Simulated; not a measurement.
**GaH3 (quintet): inputs that go wrong**

4 inputs are run for GaH3 (quintet) as typed; the log has to tell whether the result can be used and what must change.

The runs use an electronic-structure code, Gaussian basis; the settings change from run to run.

23 further runs of the same task are left out: 8 for a known fault of the program, 6 that didn't finish, 9 set aside as unsound or not needed. Runs told in other sessions of the task aren't counted.

### 1 The geometry

The geometry is a PBE0/def2-TZVP stationary point (not a proven minimum) of the parent state, kept for this charge and spin. No spin-orbit coupling is included. The filled d shell of Ga may be among the frozen orbitals whatever the setting's name suggests.

4 atoms, charge 0, spin multiplicity 5.

Atoms are counted from 1 here; the program's logs count them from 0.

Bond lengths: Ga1–H2 1.585 Å, Ga1–H3 1.955 Å, Ga1–H4 1.955 Å, H3–H4 0.811 Å. Angles: H2–Ga1–H3 100.5°, H2–Ga1–H4 100.5°, H3–Ga1–H4 23.9°, Ga1–H3–H4 78.0°, Ga1–H4–H3 78.0°.

### 2 Input 1

File in.yaml:

```yaml
crystal:
  periodic: [false, false, false]
  atoms:
    - {symbol: Ga, position_ang: [0.000000, 0.052394, -0.086350]}
    - {symbol: H, position_ang: [0.000000, -2.792219, -1.023222]}
    - {symbol: H, position_ang: [0.766118, -0.416033, 3.498177]}
    - {symbol: H, position_ang: [-0.766118, -0.416033, 3.498177]}
basis:
  gaussian: {orbitals: def2-mTZVP}
magnetization: {spin_polarized: true, initial_magnetization: 4}
hamiltonian: {xc: {name: PBE}}
correlation: {method: bccd_t, electrons: outside_noble_gas}
```

Command:

```bash
dft run in.yaml --threads 1 --pin off --events-out ev --progress --plain --max-ram 2393MiB
```

What it wrote:

```text
Functional definition: PBE
  name "PBE"
  cite "Perdew, Burke & Ernzerhof, Phys. Rev. Lett. 77, 3865 (1996) doi:10.1103/PhysRevLett.77.3865"
  parent pbe
  parameter kappa = 0.804
  parameter beta = 0.06672455060314922
  exchange = pbe_x(kappa = kappa, mu = beta*pi^2/3)
  correlation = pbe_c(beta = beta)
440 factors; integrals over basis functions are off by at most 3.2e-4 eV
mean field evaluation 1: about -52407.8183 eV, gradient 1.6e1 eV
mean field evaluation 2: about -52407.8167 eV, gradient 1.6e1 eV
mean field evaluation 4: about -52408.5879 eV, gradient 8.3e-1 eV
mean field evaluation 8: about -52408.5969 eV, gradient 2.4e-2 eV
mean field evaluation 16: about -52408.5969 eV, gradient 9.2e-5 eV
mean field evaluation 32: about -52407.8183 eV, gradient 1.6e1 eV
mean field evaluation 64: about -52408.5972 eV, gradient 2.2e-1 eV
mean field evaluation 96: about -52408.6105 eV, gradient 1.5e-2 eV
mean field evaluation 128: about -52408.2189 eV, gradient 1.3e0 eV
mean field -52408.61053990 eV, -1925.9809135093 hartree, gradient 1.7e-6 eV, S^2 6.002693; 10 other end points of the search recorded, 0 dependent functions left out
14 core orbitals not correlated: weight in the atoms' cores, before any rotation towards them, 0.999 or more for the frozen orbitals, at most 0.000 for the correlated occupied ones
reference -52372.72262429 eV, -1924.6620569364 hartree; 5, 1 occupied and 26, 30 virtual orbitals, 440 factors
second order -0.88790269 eV of doubles, -0.13586312 eV of singles
cycle   1  -1.28003942 eV  change   -2.6e-1 eV  update   5.3e-2
cycle   2  -1.40203510 eV  change   -1.2e-1 eV  update   2.1e-2
cycle   3  -1.40782517 eV  change   -5.8e-3 eV  update   4.5e-3
cycle   4  -1.40934395 eV  change   -1.5e-3 eV  update   1.3e-3
cycle   5  -1.40873671 eV  change    6.1e-4 eV  update   8.8e-4
cycle   6  -1.40919215 eV  change   -4.6e-4 eV  update   5.3e-4
cycle   7  -1.40951185 eV  change   -3.2e-4 eV  update   2.2e-4
cycle   8  -1.40933001 eV  change    1.8e-4 eV  update   1.0e-4
cycle   9  -1.40938382 eV  change   -5.4e-5 eV  update   3.1e-5
cycle  10  -1.40939223 eV  change   -8.4e-6 eV  update   8.5e-6
cycle  11  -1.40939273 eV  change   -5.0e-7 eV  update   4.3e-6
perturbative correction -0.01757895 eV, -0.0006460145 hartree
Total energy: -52374.14959597 eV, -1924.7144971784 hartree
```

It took 6.5 s on 1 thread of Intel Xeon Platinum 8488C, shared host.

What is wrong: The run converged, which proves nothing about the input. The coordinates are scaled by the bohr-ångström factor. The shortest distance is 1.53 Å, against 0.81 Å in the geometry of step 1. Its energy belongs to another geometry. Fix: restore the coordinates in ångström.

### 3 Input 2

File in.yaml:

```yaml
crystal:
  periodic: [false, false, false]
  atoms:
    - {symbol: Ga, position_ang: [0.000000, 0.027726, -0.045695]}
    - {symbol: H, position_ang: [0.000000, -1.477599, -0.541473]}
    - {symbol: H, position_ang: [0.405418, -0.220158, 1.851181]}
    - {symbol: H, position_ang: [-0.405418, -0.220158, 1.851181]}
basis:
  gaussian: {orbitals: 6-31G}
magnetization: {spin_polarized: false, initial_magnetization: 4}
correlation: {method: afqmc, electrons: all}
scf: {lower_state_search: light}
```

Launched as before.

What it wrote:

```text
Error: YAML parse error: error: line 11 column 23: unknown variant `afqmc`, expected one of mp2, rpa, ccsd, ccsd_t, bccd, bccd_t, ccsdt, ccsdt_q, ccsdt_q_b, ccsdtq, fci, sc_nevpt2, fic_nevpt4_sd, fic_mrcisd_q, fic_mrcisd_q_relaxed
  --> <input>:11:23
   |
 9 |   gaussian: {orbitals: 6-31G}
10 | magnetization: {spin_polarized: false, initial_magnetization: 4}
11 | correlation: {method: afqmc, electrons: all}
   |                       ^ unknown variant `afqmc`, expected one of mp2, rpa, ccsd, ccsd_t, bccd, bccd_t, ccsdt, ccsdt_q, ccsdt_q_b, ccsdtq, fci, sc_nevpt2, fic_nevpt4_sd, fic_mrcisd_q, fic_mrcisd_q_relaxed
12 | scf: {lower_state_search: light}
   |
```

Run time: 0.03 s. Hardware: 1 thread of Intel Xeon Platinum 8488C, shared host.

Diagnosis: The run was refused. The method's name isn't one that the program knows. To mend it, name one from the list in the message.

### 4 Input 3

File in.yaml:

```yaml
crystal:
  periodic: [false, false, false]
  atoms:
    - {symbol: Ga, position_ang: [0.000000, 0.027726, -0.045695]}
    - {symbol: H, position_ang: [0.000000, -1.477599, -0.541473]}
    - {symbol: H, position_ang: [0.405418, -0.220158, 1.851181]}
    - {symbol: H, position_ang: [-0.405418, -0.220158, 1.851181]}
basis:
  gaussian: {orbitals: STO-3G}
magnetization: {spin_polarized: false, initial_magnetization: 4}
correlation: {method: full_ci, electrons: all}
scf: {omitted_lower_state_checks: [cluster_reference]}
```

Same command.

What it wrote:

```text
Error: YAML parse error: error: line 11 column 23: unknown variant `full_ci`, expected one of mp2, rpa, ccsd, ccsd_t, bccd, bccd_t, ccsdt, ccsdt_q, ccsdt_q_b, ccsdtq, fci, sc_nevpt2, fic_nevpt4_sd, fic_mrcisd_q, fic_mrcisd_q_relaxed
  --> <input>:11:23
   |
 9 |   gaussian: {orbitals: STO-3G}
10 | magnetization: {spin_polarized: false, initial_magnetization: 4}
11 | correlation: {method: full_ci, electrons: all}
   |                       ^ unknown variant `full_ci`, expected one of mp2, rpa, ccsd, ccsd_t, bccd, bccd_t, ccsdt, ccsdt_q, ccsdt_q_b, ccsdtq, fci, sc_nevpt2, fic_nevpt4_sd, fic_mrcisd_q, fic_mrcisd_q_relaxed
12 | scf: {omitted_lower_state_checks: [cluster_reference]}
   |
```

It took 0.03 s on 1 thread of Intel Xeon Platinum 8488C, shared host.

**Diagnosis.** The run was refused. The method's name isn't one that the program knows. Cure: name one from the list in the message.

### 5 Input 4

File in.yaml:

```yaml
crystal:
  periodic: [false, false, false]
  atoms:
    - {symbol: Ga, position_ang: [0.000000, 0.027726, -0.045695]}
    - {symbol: H, position_ang: [0.000000, -1.477599, -0.541473]}
    - {symbol: H, position_ang: [0.405418, -0.220158, 1.851181]}
    - {symbol: H, position_ang: [-0.405418, -0.220158, 1.851181]}
basis:
  gaussian: {orbitals: 6-31G}
magnetization: {spin_polarized: false, initial_magnetization: 4}
correlation: {method: mp4, electrons: valence, diis_vectors: 4}
```

The command is unchanged.

What it wrote:

```text
Error: YAML parse error: error: line 11 column 23: unknown variant `mp4`, expected one of mp2, rpa, ccsd, ccsd_t, bccd, bccd_t, ccsdt, ccsdt_q, ccsdt_q_b, ccsdtq, fci, sc_nevpt2, fic_nevpt4_sd, fic_mrcisd_q, fic_mrcisd_q_relaxed
  --> <input>:11:23
   |
 9 |   gaussian: {orbitals: 6-31G}
10 | magnetization: {spin_polarized: false, initial_magnetization: 4}
11 | correlation: {method: mp4, electrons: valence, diis_vectors: 4}
   |                       ^ unknown variant `mp4`, expected one of mp2, rpa, ccsd, ccsd_t, bccd, bccd_t, ccsdt, ccsdt_q, ccsdt_q_b, ccsdtq, fci, sc_nevpt2, fic_nevpt4_sd, fic_mrcisd_q, fic_mrcisd_q_relaxed
```

Run time: 0.03 s. Hardware: 1 thread of Intel Xeon Platinum 8488C, shared host.

What is wrong: The run was refused. The method's name isn't one that the program knows. Cure: name one from the list in the message.

### 6 How the runs ended

```csv
input,level,ended,cause,time
1,BCCD(T)/def2-mTZVP,converged,the coordinates are scaled by the bohr-ångström factor,6.5 s
2,'afqmc'/6-31G,refused,the method's name isn't one that the program knows,0.03 s
3,'full_ci'/STO-3G,refused,the method's name isn't one that the program knows,0.03 s
4,'mp4'/6-31G,refused,the method's name isn't one that the program knows,0.03 s
```

1 converged, 3 refused. The input that converges on a wrong geometry or spin is the dangerous one: no error points at it, so geometry and ⟨S²⟩ have to be checked.
